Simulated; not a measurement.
# BeSe+ (quartet): wB97M-V, B2PLYP over a scan of the distance Se1–Be2, cc-pVDZ

Aim: run BeSe+ (quartet) with these functionals over a scan of the distance Se1–Be2, and hold them against the top wave-function level at the same points.

The runs use an electronic-structure code, Gaussian basis; cc-pVDZ, all electrons in the functionals, frozen cores in the correlation of double hybrids and RPA.

Plan: wB97M-V, B2PLYP, at 1.897 Å; 2.097 Å; 2.340 Å; 2.560 Å; 2.793 Å; 3.306 Å; 3.704 Å; 4.281 Å; 5.231 Å; 6.468 Å; 7.806 Å.

40 further runs of the same task are left out: 18 for a known fault of the program, 17 that didn't finish, 5 set aside as unsound or not needed. Runs told in other sessions of the task aren't counted.

## (1) The geometry

The geometry derives from a PBE0/def2-TZVP stationary point (not a proven minimum). One bond is set to the value named and the two fragments are kept rigid. No spin-orbit coupling is included. The filled d shell of Se may be among the frozen orbitals whatever the setting's name suggests.

2 atoms, charge 1, spin multiplicity 4.

Atoms are counted from 1 here; the program's logs count them from 0.

Bond lengths: Se1–Be2 2.340 Å.

No dispersion term is added; wB97M-V holds VV10 nonlocal correlation.

The geometry shown and the zero of energy belong to the point 2.340 Å. The yardstick, FCI, and other wave-function levels (R restricted, U unrestricted, valence and pair active spaces) come from earlier runs.

## (2) wB97M-V, 1.897 Å

The input, in.yaml:

```yaml
crystal:
  periodic: [false, false, false]
  atoms:
    - {symbol: Se, position_ang: [0.000000, 0.000000, 0.000000]}
    - {symbol: Be, position_ang: [0.000000, 0.000000, 1.897000]}
basis:
  gaussian: {orbitals: cc-pVDZ}
total_charge: 1
magnetization: {spin_polarized: true, initial_magnetization: 3}
hamiltonian: {xc: {name: wB97M-V}}
output: {orbitals: {seedname: orbitals}}
```

Launch:

```sh
dft run in.yaml --threads 1 --pin off --events-out ev --progress --plain --max-ram 2393MiB
```

Standard output, shortened:

```text
Functional definition: wB97M-V
  name "wB97M-V"
  cite "Mardirossian & Head-Gordon, J. Chem. Phys. 144, 214110 (2016) doi:10.1063/1.4952647"
  cite "Becke, J. Chem. Phys. 107, 8554 (1997) doi:10.1063/1.475007"
  cite "Vydrov & Van Voorhis, J. Chem. Phys. 133, 244103 (2010) doi:10.1063/1.3521275"
  # Of w^i u^j: cxij and so on, Table III.
[...]
  gx(w, u) = 1 - cx + cx01*u + cx10*w
  gss(w, u) = css00 + css04*u^4 + css10*w + css20*w^2 + css43*w^4*u^3
  gos(w, u) = cos00 + cos10*w + (cos20 + cos21*u)*w^2 + (cos60 + cos61*u)*w^6
[...]
      + integral(e_c_pw_mod_opposite_spin*gos(b97_w_opposite, b97_u_opposite)) + vv10(b, c)
458 factors; integrals over basis functions are off by at most 9.6e-4 eV
127 factors; integrals over basis functions are off by at most 2.1e-5 eV
[...]
mean field -65734.44857260 eV, -2415.6964286337 hartree, gradient 1.0e-5 eV, S^2 3.752175; 0 other end points of the search recorded, 0 dependent functions left out
reference -65734.44860306 eV, -2415.6964297530 hartree; 20, 17 occupied and 21, 24 virtual orbitals, 458 factors
Total energy: -65734.44860306 eV, -2415.6964297530 hartree
```

It took 3.5 s on 1 thread of AMD EPYC 7B13, shared host.

From the report: ⟨S²⟩ of the determinant 3.752 (pure quartet: 3.75).

## (3) wB97M-V, 2.097 Å

The input, in.yaml:

```yaml
crystal:
  periodic: [false, false, false]
  atoms:
    - {symbol: Se, position_ang: [0.000000, 0.000000, 0.000000]}
    - {symbol: Be, position_ang: [0.000000, 0.000000, 2.097000]}
basis:
  gaussian: {orbitals: cc-pVDZ}
total_charge: 1
magnetization: {spin_polarized: true, initial_magnetization: 3}
hamiltonian: {xc: {name: wB97M-V}}
output: {forces: true, orbitals: {seedname: orbitals}}
```

Launched as before.

Standard output, shortened:

```text
Functional definition: wB97M-V
  name "wB97M-V"
  cite "Mardirossian & Head-Gordon, J. Chem. Phys. 144, 214110 (2016) doi:10.1063/1.4952647"
  cite "Becke, J. Chem. Phys. 107, 8554 (1997) doi:10.1063/1.475007"
  cite "Vydrov & Van Voorhis, J. Chem. Phys. 133, 244103 (2010) doi:10.1063/1.3521275"
  # Of w^i u^j: cxij and so on, Table III.
[...]
  gx(w, u) = 1 - cx + cx01*u + cx10*w
  gss(w, u) = css00 + css04*u^4 + css10*w + css20*w^2 + css43*w^4*u^3
  gos(w, u) = cos00 + cos10*w + (cos20 + cos21*u)*w^2 + (cos60 + cos61*u)*w^6
[...]
      + integral(e_c_pw_mod_opposite_spin*gos(b97_w_opposite, b97_u_opposite)) + vv10(b, c)
458 factors; integrals over basis functions are off by at most 7.6e-4 eV
127 factors; integrals over basis functions are off by at most 2.4e-5 eV
[...]
mean field -65735.10534261 eV, -2415.7205644862 hartree, gradient 1.6e-5 eV, S^2 3.752519; 0 other end points of the search recorded, 0 dependent functions left out
[...]
reference -65735.10537360 eV, -2415.7205656249 hartree; 20, 17 occupied and 21, 24 virtual orbitals, 458 factors
Total energy: -65735.10537360 eV, -2415.7205656249 hartree
Atom 0 at     0.000000     0.000000     0.000000 Å, force    -0.000000    -0.000000    -1.786910 eV/Å
Atom 1 at     0.000000     0.000000     2.097000 Å, force     0.000000    -0.000000     1.786910 eV/Å
Dipole moment:     0.000000     0.000000     0.516572 e Å
```

Wall time 4.3 s (1 thread of AMD EPYC 7B13, shared host).

From the report: ⟨S²⟩ of the determinant 3.753 (pure quartet: 3.75).

## (4) wB97M-V, 2.340 Å

The input, in.yaml:

```yaml
crystal:
  periodic: [false, false, false]
  atoms:
    - {symbol: Se, position_ang: [0.000000, 0.000000, 0.000000]}
    - {symbol: Be, position_ang: [0.000000, 0.000000, 2.339800]}
basis:
  gaussian: {orbitals: cc-pVDZ}
total_charge: 1
magnetization: {spin_polarized: true, initial_magnetization: 3}
hamiltonian: {xc: {name: wB97M-V}}
output: {orbitals: {seedname: orbitals}}
```

Same command.

Standard output, shortened:

```text
Functional definition: wB97M-V
  name "wB97M-V"
  cite "Mardirossian & Head-Gordon, J. Chem. Phys. 144, 214110 (2016) doi:10.1063/1.4952647"
  cite "Becke, J. Chem. Phys. 107, 8554 (1997) doi:10.1063/1.475007"
  cite "Vydrov & Van Voorhis, J. Chem. Phys. 133, 244103 (2010) doi:10.1063/1.3521275"
  # Of w^i u^j: cxij and so on, Table III.
[...]
  gx(w, u) = 1 - cx + cx01*u + cx10*w
  gss(w, u) = css00 + css04*u^4 + css10*w + css20*w^2 + css43*w^4*u^3
  gos(w, u) = cos00 + cos10*w + (cos20 + cos21*u)*w^2 + (cos60 + cos61*u)*w^6
[...]
      + integral(e_c_pw_mod_opposite_spin*gos(b97_w_opposite, b97_u_opposite)) + vv10(b, c)
459 factors; integrals over basis functions are off by at most 9.0e-4 eV
127 factors; integrals over basis functions are off by at most 2.5e-5 eV
[...]
mean field -65735.28639591 eV, -2415.7272180722 hartree, gradient 2.1e-5 eV, S^2 3.753580; 0 other end points of the search recorded, 0 dependent functions left out
reference -65735.28642765 eV, -2415.7272192388 hartree; 20, 17 occupied and 21, 24 virtual orbitals, 459 factors
Total energy: -65735.28642765 eV, -2415.7272192388 hartree
```

Wall time 4.2 s (1 thread of AMD EPYC 7B13, shared host).

From the report: ⟨S²⟩ of the determinant 3.754 (pure quartet: 3.75).

## (5) wB97M-V, 2.560 Å

Changes to in.yaml since step 4:

```diff
@@ -4,3 +4,3 @@
     - {symbol: Se, position_ang: [0.000000, 0.000000, 0.000000]}
-    - {symbol: Be, position_ang: [0.000000, 0.000000, 2.339800]}
+    - {symbol: Be, position_ang: [0.000000, 0.000000, 2.560000]}
 basis:
```

The command is unchanged.

Standard output, shortened:

```text
Functional definition: wB97M-V
  name "wB97M-V"
  cite "Mardirossian & Head-Gordon, J. Chem. Phys. 144, 214110 (2016) doi:10.1063/1.4952647"
  cite "Becke, J. Chem. Phys. 107, 8554 (1997) doi:10.1063/1.475007"
  cite "Vydrov & Van Voorhis, J. Chem. Phys. 133, 244103 (2010) doi:10.1063/1.3521275"
  # Of w^i u^j: cxij and so on, Table III.
[...]
  gx(w, u) = 1 - cx + cx01*u + cx10*w
  gss(w, u) = css00 + css04*u^4 + css10*w + css20*w^2 + css43*w^4*u^3
  gos(w, u) = cos00 + cos10*w + (cos20 + cos21*u)*w^2 + (cos60 + cos61*u)*w^6
[...]
      + integral(e_c_pw_mod_opposite_spin*gos(b97_w_opposite, b97_u_opposite)) + vv10(b, c)
456 factors; integrals over basis functions are off by at most 1.1e-3 eV
127 factors; integrals over basis functions are off by at most 2.6e-5 eV
[...]
mean field -65735.20258540 eV, -2415.7241380930 hartree, gradient 4.5e-5 eV, S^2 3.755429; 1 other end points of the search recorded, 0 dependent functions left out
reference -65735.20261798 eV, -2415.7241392902 hartree; 20, 17 occupied and 21, 24 virtual orbitals, 456 factors
Total energy: -65735.20261798 eV, -2415.7241392902 hartree
```

It took 4.4 s on 1 thread of AMD EPYC 7B13, shared host.

From the report: ⟨S²⟩ of the determinant 3.755 (pure quartet: 3.75).

From 2.340 Å: +0.084 eV.

## (6) wB97M-V, 2.793 Å

Changes to in.yaml since step 5:

```diff
@@ -4,3 +4,3 @@
     - {symbol: Se, position_ang: [0.000000, 0.000000, 0.000000]}
-    - {symbol: Be, position_ang: [0.000000, 0.000000, 2.560000]}
+    - {symbol: Be, position_ang: [0.000000, 0.000000, 2.793000]}
 basis:
```

Same command.

Standard output, shortened:

```text
Functional definition: wB97M-V
  name "wB97M-V"
  cite "Mardirossian & Head-Gordon, J. Chem. Phys. 144, 214110 (2016) doi:10.1063/1.4952647"
  cite "Becke, J. Chem. Phys. 107, 8554 (1997) doi:10.1063/1.475007"
  cite "Vydrov & Van Voorhis, J. Chem. Phys. 133, 244103 (2010) doi:10.1063/1.3521275"
  # Of w^i u^j: cxij and so on, Table III.
[...]
  gx(w, u) = 1 - cx + cx01*u + cx10*w
  gss(w, u) = css00 + css04*u^4 + css10*w + css20*w^2 + css43*w^4*u^3
  gos(w, u) = cos00 + cos10*w + (cos20 + cos21*u)*w^2 + (cos60 + cos61*u)*w^6
[...]
      + integral(e_c_pw_mod_opposite_spin*gos(b97_w_opposite, b97_u_opposite)) + vv10(b, c)
456 factors; integrals over basis functions are off by at most 9.9e-4 eV
127 factors; integrals over basis functions are off by at most 2.6e-5 eV
[...]
mean field -65735.01980418 eV, -2415.7174210070 hartree, gradient 7.1e-5 eV, S^2 3.758175; 1 other end points of the search recorded, 0 dependent functions left out
reference -65735.01983771 eV, -2415.7174222391 hartree; 20, 17 occupied and 21, 24 virtual orbitals, 456 factors
Total energy: -65735.01983771 eV, -2415.7174222391 hartree
```

Wall time 4.3 s (1 thread of AMD EPYC 7B13, shared host).

From the report: ⟨S²⟩ of the determinant 3.758 (pure quartet: 3.75).

From 2.340 Å: +0.267 eV.

## (7) wB97M-V, 3.306 Å

The input, in.yaml:

```yaml
crystal:
  periodic: [false, false, false]
  atoms:
    - {symbol: Se, position_ang: [0.000000, 0.000000, 0.000000]}
    - {symbol: Be, position_ang: [0.000000, 0.000000, 3.306000]}
basis:
  gaussian: {orbitals: cc-pVDZ}
total_charge: 1
magnetization: {spin_polarized: true, initial_magnetization: 3}
hamiltonian: {xc: {name: wB97M-V}}
output: {forces: true, orbitals: {seedname: orbitals}}
```

The command is unchanged.

Standard output, shortened:

```text
Functional definition: wB97M-V
  name "wB97M-V"
  cite "Mardirossian & Head-Gordon, J. Chem. Phys. 144, 214110 (2016) doi:10.1063/1.4952647"
  cite "Becke, J. Chem. Phys. 107, 8554 (1997) doi:10.1063/1.475007"
  cite "Vydrov & Van Voorhis, J. Chem. Phys. 133, 244103 (2010) doi:10.1063/1.3521275"
  # Of w^i u^j: cxij and so on, Table III.
[...]
  gx(w, u) = 1 - cx + cx01*u + cx10*w
  gss(w, u) = css00 + css04*u^4 + css10*w + css20*w^2 + css43*w^4*u^3
  gos(w, u) = cos00 + cos10*w + (cos20 + cos21*u)*w^2 + (cos60 + cos61*u)*w^6
[...]
      + integral(e_c_pw_mod_opposite_spin*gos(b97_w_opposite, b97_u_opposite)) + vv10(b, c)
456 factors; integrals over basis functions are off by at most 6.9e-4 eV
127 factors; integrals over basis functions are off by at most 3.2e-5 eV
[...]
mean field -65734.56799393 eV, -2415.7008172864 hartree, gradient 2.1e-5 eV, S^2 3.764689; 1 other end points of the search recorded, 0 dependent functions left out
[...]
reference -65734.56802928 eV, -2415.7008185854 hartree; 20, 17 occupied and 21, 24 virtual orbitals, 456 factors
Total energy: -65734.56802928 eV, -2415.7008185854 hartree
Atom 0 at     0.000000     0.000000     0.000000 Å, force    -0.000000    -0.000000     0.821407 eV/Å
Atom 1 at     0.000000     0.000000     3.306000 Å, force     0.000000     0.000000    -0.821407 eV/Å
Dipole moment:    -0.000000     0.000000     1.775460 e Å
```

Run time: 4.7 s. Hardware: 1 thread of AMD EPYC 7B13, shared host.

From the report: ⟨S²⟩ of the determinant 3.765 (pure quartet: 3.75).

From 2.340 Å: +0.718 eV.

## (8) wB97M-V, 3.704 Å

The input, in.yaml:

```yaml
crystal:
  periodic: [false, false, false]
  atoms:
    - {symbol: Se, position_ang: [0.000000, 0.000000, 0.000000]}
    - {symbol: Be, position_ang: [0.000000, 0.000000, 3.704000]}
basis:
  gaussian: {orbitals: cc-pVDZ}
total_charge: 1
magnetization: {spin_polarized: true, initial_magnetization: 3}
hamiltonian: {xc: {name: wB97M-V}}
output: {orbitals: {seedname: orbitals}}
```

Same command.

Standard output, shortened:

```text
Functional definition: wB97M-V
  name "wB97M-V"
  cite "Mardirossian & Head-Gordon, J. Chem. Phys. 144, 214110 (2016) doi:10.1063/1.4952647"
  cite "Becke, J. Chem. Phys. 107, 8554 (1997) doi:10.1063/1.475007"
  cite "Vydrov & Van Voorhis, J. Chem. Phys. 133, 244103 (2010) doi:10.1063/1.3521275"
  # Of w^i u^j: cxij and so on, Table III.
[...]
  gx(w, u) = 1 - cx + cx01*u + cx10*w
  gss(w, u) = css00 + css04*u^4 + css10*w + css20*w^2 + css43*w^4*u^3
  gos(w, u) = cos00 + cos10*w + (cos20 + cos21*u)*w^2 + (cos60 + cos61*u)*w^6
[...]
      + integral(e_c_pw_mod_opposite_spin*gos(b97_w_opposite, b97_u_opposite)) + vv10(b, c)
456 factors; integrals over basis functions are off by at most 3.4e-4 eV
127 factors; integrals over basis functions are off by at most 3.7e-5 eV
[...]
mean field -65734.27577895 eV, -2415.6900785840 hartree, gradient 2.0e-5 eV, S^2 3.767695; 1 other end points of the search recorded, 0 dependent functions left out
reference -65734.27581532 eV, -2415.6900799205 hartree; 20, 17 occupied and 21, 24 virtual orbitals, 456 factors
Total energy: -65734.27581532 eV, -2415.6900799205 hartree
```

Wall time 5.5 s (1 thread of AMD EPYC 7B13, shared host).

From the report: ⟨S²⟩ of the determinant 3.768 (pure quartet: 3.75).

From 2.340 Å: +1.011 eV.

## (9) wB97M-V, 4.281 Å

The input, in.yaml:

```yaml
crystal:
  periodic: [false, false, false]
  atoms:
    - {symbol: Se, position_ang: [0.000000, 0.000000, 0.000000]}
    - {symbol: Be, position_ang: [0.000000, 0.000000, 4.281000]}
basis:
  gaussian: {orbitals: cc-pVDZ}
total_charge: 1
magnetization: {spin_polarized: true, initial_magnetization: 3}
hamiltonian: {xc: {name: wB97M-V}}
output: {forces: true, orbitals: {seedname: orbitals}}
```

The command is unchanged.

Standard output, shortened:

```text
Functional definition: wB97M-V
  name "wB97M-V"
  cite "Mardirossian & Head-Gordon, J. Chem. Phys. 144, 214110 (2016) doi:10.1063/1.4952647"
  cite "Becke, J. Chem. Phys. 107, 8554 (1997) doi:10.1063/1.475007"
  cite "Vydrov & Van Voorhis, J. Chem. Phys. 133, 244103 (2010) doi:10.1063/1.3521275"
  # Of w^i u^j: cxij and so on, Table III.
[...]
  gx(w, u) = 1 - cx + cx01*u + cx10*w
  gss(w, u) = css00 + css04*u^4 + css10*w + css20*w^2 + css43*w^4*u^3
  gos(w, u) = cos00 + cos10*w + (cos20 + cos21*u)*w^2 + (cos60 + cos61*u)*w^6
[...]
      + integral(e_c_pw_mod_opposite_spin*gos(b97_w_opposite, b97_u_opposite)) + vv10(b, c)
456 factors; integrals over basis functions are off by at most 2.3e-4 eV
127 factors; integrals over basis functions are off by at most 3.0e-5 eV
[...]
mean field -65733.97266554 eV, -2415.6789393717 hartree, gradient 2.2e-5 eV, S^2 3.766370; 3 other end points of the search recorded, 0 dependent functions left out
[...]
reference -65733.97270350 eV, -2415.6789407665 hartree; 20, 17 occupied and 21, 24 virtual orbitals, 456 factors
Total energy: -65733.97270350 eV, -2415.6789407665 hartree
Atom 0 at     0.000000     0.000000     0.000000 Å, force    -0.000000     0.000000     0.420639 eV/Å
Atom 1 at     0.000000     0.000000     4.281000 Å, force     0.000000    -0.000000    -0.420638 eV/Å
Dipole moment:     0.000000    -0.000000     2.374344 e Å
```

It took 7 s on 1 thread of AMD EPYC 7B13, shared host.

From the report: ⟨S²⟩ of the determinant 3.766 (pure quartet: 3.75).

From 2.340 Å: +1.314 eV.

## (10) wB97M-V, 5.231 Å

Changes to in.yaml since step 9:

```diff
@@ -4,3 +4,3 @@
     - {symbol: Se, position_ang: [0.000000, 0.000000, 0.000000]}
-    - {symbol: Be, position_ang: [0.000000, 0.000000, 4.281000]}
+    - {symbol: Be, position_ang: [0.000000, 0.000000, 5.231000]}
 basis:
```

The command is unchanged.

Standard output, shortened:

```text
Functional definition: wB97M-V
  name "wB97M-V"
  cite "Mardirossian & Head-Gordon, J. Chem. Phys. 144, 214110 (2016) doi:10.1063/1.4952647"
  cite "Becke, J. Chem. Phys. 107, 8554 (1997) doi:10.1063/1.475007"
  cite "Vydrov & Van Voorhis, J. Chem. Phys. 133, 244103 (2010) doi:10.1063/1.3521275"
  # Of w^i u^j: cxij and so on, Table III.
[...]
  gx(w, u) = 1 - cx + cx01*u + cx10*w
  gss(w, u) = css00 + css04*u^4 + css10*w + css20*w^2 + css43*w^4*u^3
  gos(w, u) = cos00 + cos10*w + (cos20 + cos21*u)*w^2 + (cos60 + cos61*u)*w^6
[...]
      + integral(e_c_pw_mod_opposite_spin*gos(b97_w_opposite, b97_u_opposite)) + vv10(b, c)
456 factors; integrals over basis functions are off by at most 3.3e-4 eV
127 factors; integrals over basis functions are off by at most 3.3e-5 eV
[...]
mean field -65733.69904002 eV, -2415.6688838193 hartree, gradient 9.6e-6 eV, S^2 3.759187; 3 other end points of the search recorded, 0 dependent functions left out
[...]
reference -65733.69908029 eV, -2415.6688852990 hartree; 20, 17 occupied and 21, 24 virtual orbitals, 456 factors
Total energy: -65733.69908029 eV, -2415.6688852990 hartree
Atom 0 at     0.000000     0.000000     0.000000 Å, force    -0.000000     0.000000     0.171399 eV/Å
Atom 1 at     0.000000     0.000000     5.231000 Å, force     0.000000    -0.000000    -0.171399 eV/Å
Dipole moment:    -0.000000    -0.000000     2.908232 e Å
```

It took 7 s on 1 thread of AMD EPYC 7B13, shared host.

From the report: ⟨S²⟩ of the determinant 3.759 (pure quartet: 3.75).

From 2.340 Å: +1.587 eV.

## (11) wB97M-V, 6.468 Å

Changes to in.yaml since step 10:

```diff
@@ -4,3 +4,3 @@
     - {symbol: Se, position_ang: [0.000000, 0.000000, 0.000000]}
-    - {symbol: Be, position_ang: [0.000000, 0.000000, 5.231000]}
+    - {symbol: Be, position_ang: [0.000000, 0.000000, 6.468000]}
 basis:
```

Same command.

Standard output, shortened:

```text
Functional definition: wB97M-V
  name "wB97M-V"
  cite "Mardirossian & Head-Gordon, J. Chem. Phys. 144, 214110 (2016) doi:10.1063/1.4952647"
  cite "Becke, J. Chem. Phys. 107, 8554 (1997) doi:10.1063/1.475007"
  cite "Vydrov & Van Voorhis, J. Chem. Phys. 133, 244103 (2010) doi:10.1063/1.3521275"
  # Of w^i u^j: cxij and so on, Table III.
[...]
  gx(w, u) = 1 - cx + cx01*u + cx10*w
  gss(w, u) = css00 + css04*u^4 + css10*w + css20*w^2 + css43*w^4*u^3
  gos(w, u) = cos00 + cos10*w + (cos20 + cos21*u)*w^2 + (cos60 + cos61*u)*w^6
[...]
      + integral(e_c_pw_mod_opposite_spin*gos(b97_w_opposite, b97_u_opposite)) + vv10(b, c)
456 factors; integrals over basis functions are off by at most 1.7e-4 eV
127 factors; integrals over basis functions are off by at most 3.2e-5 eV
[...]
mean field -65733.58426681 eV, -2415.6646659816 hartree, gradient 3.1e-6 eV, S^2 3.755264; 6 other end points of the search recorded, 0 dependent functions left out
[...]
reference -65733.58431182 eV, -2415.6646676356 hartree; 20, 17 occupied and 21, 24 virtual orbitals, 456 factors
Total energy: -65733.58431182 eV, -2415.6646676356 hartree
Atom 0 at     0.000000     0.000000     0.000000 Å, force    -0.000000     0.000000     0.044893 eV/Å
Atom 1 at     0.000000     0.000000     6.468000 Å, force     0.000000    -0.000000    -0.044893 eV/Å
Dipole moment:    -0.000000    -0.000000     3.577722 e Å
```

Run time: 23 s. Hardware: 1 thread of AMD EPYC 7B13, shared host.

From the report: ⟨S²⟩ of the determinant 3.755 (pure quartet: 3.75).

From 2.340 Å: +1.702 eV.

## (12) wB97M-V, 7.806 Å

Changes to in.yaml since step 11:

```diff
@@ -4,3 +4,3 @@
     - {symbol: Se, position_ang: [0.000000, 0.000000, 0.000000]}
-    - {symbol: Be, position_ang: [0.000000, 0.000000, 6.468000]}
+    - {symbol: Be, position_ang: [0.000000, 0.000000, 7.806000]}
 basis:
```

Same command.

Standard output, shortened:

```text
Functional definition: wB97M-V
  name "wB97M-V"
  cite "Mardirossian & Head-Gordon, J. Chem. Phys. 144, 214110 (2016) doi:10.1063/1.4952647"
  cite "Becke, J. Chem. Phys. 107, 8554 (1997) doi:10.1063/1.475007"
  cite "Vydrov & Van Voorhis, J. Chem. Phys. 133, 244103 (2010) doi:10.1063/1.3521275"
  # Of w^i u^j: cxij and so on, Table III.
[...]
  gx(w, u) = 1 - cx + cx01*u + cx10*w
  gss(w, u) = css00 + css04*u^4 + css10*w + css20*w^2 + css43*w^4*u^3
  gos(w, u) = cos00 + cos10*w + (cos20 + cos21*u)*w^2 + (cos60 + cos61*u)*w^6
[...]
      + integral(e_c_pw_mod_opposite_spin*gos(b97_w_opposite, b97_u_opposite)) + vv10(b, c)
456 factors; integrals over basis functions are off by at most 1.7e-4 eV
127 factors; integrals over basis functions are off by at most 3.5e-5 eV
[...]
mean field -65733.55165354 eV, -2415.6634674661 hartree, gradient 2.5e-6 eV, S^2 3.754130; 4 other end points of the search recorded, 0 dependent functions left out
[...]
reference -65733.55170095 eV, -2415.6634692082 hartree; 20, 17 occupied and 21, 24 virtual orbitals, 456 factors
Total energy: -65733.55170095 eV, -2415.6634692082 hartree
Atom 0 at     0.000000     0.000000     0.000000 Å, force     0.000000     0.000000     0.011631 eV/Å
Atom 1 at     0.000000     0.000000     7.806000 Å, force     0.000000    -0.000000    -0.011631 eV/Å
Dipole moment:    -0.000000    -0.000000     4.296718 e Å
```

Wall time 20 s (1 thread of AMD EPYC 7B13, shared host).

From the report: ⟨S²⟩ of the determinant 3.754 (pure quartet: 3.75).

From 2.340 Å: +1.735 eV.

[end of part 1 of 2]
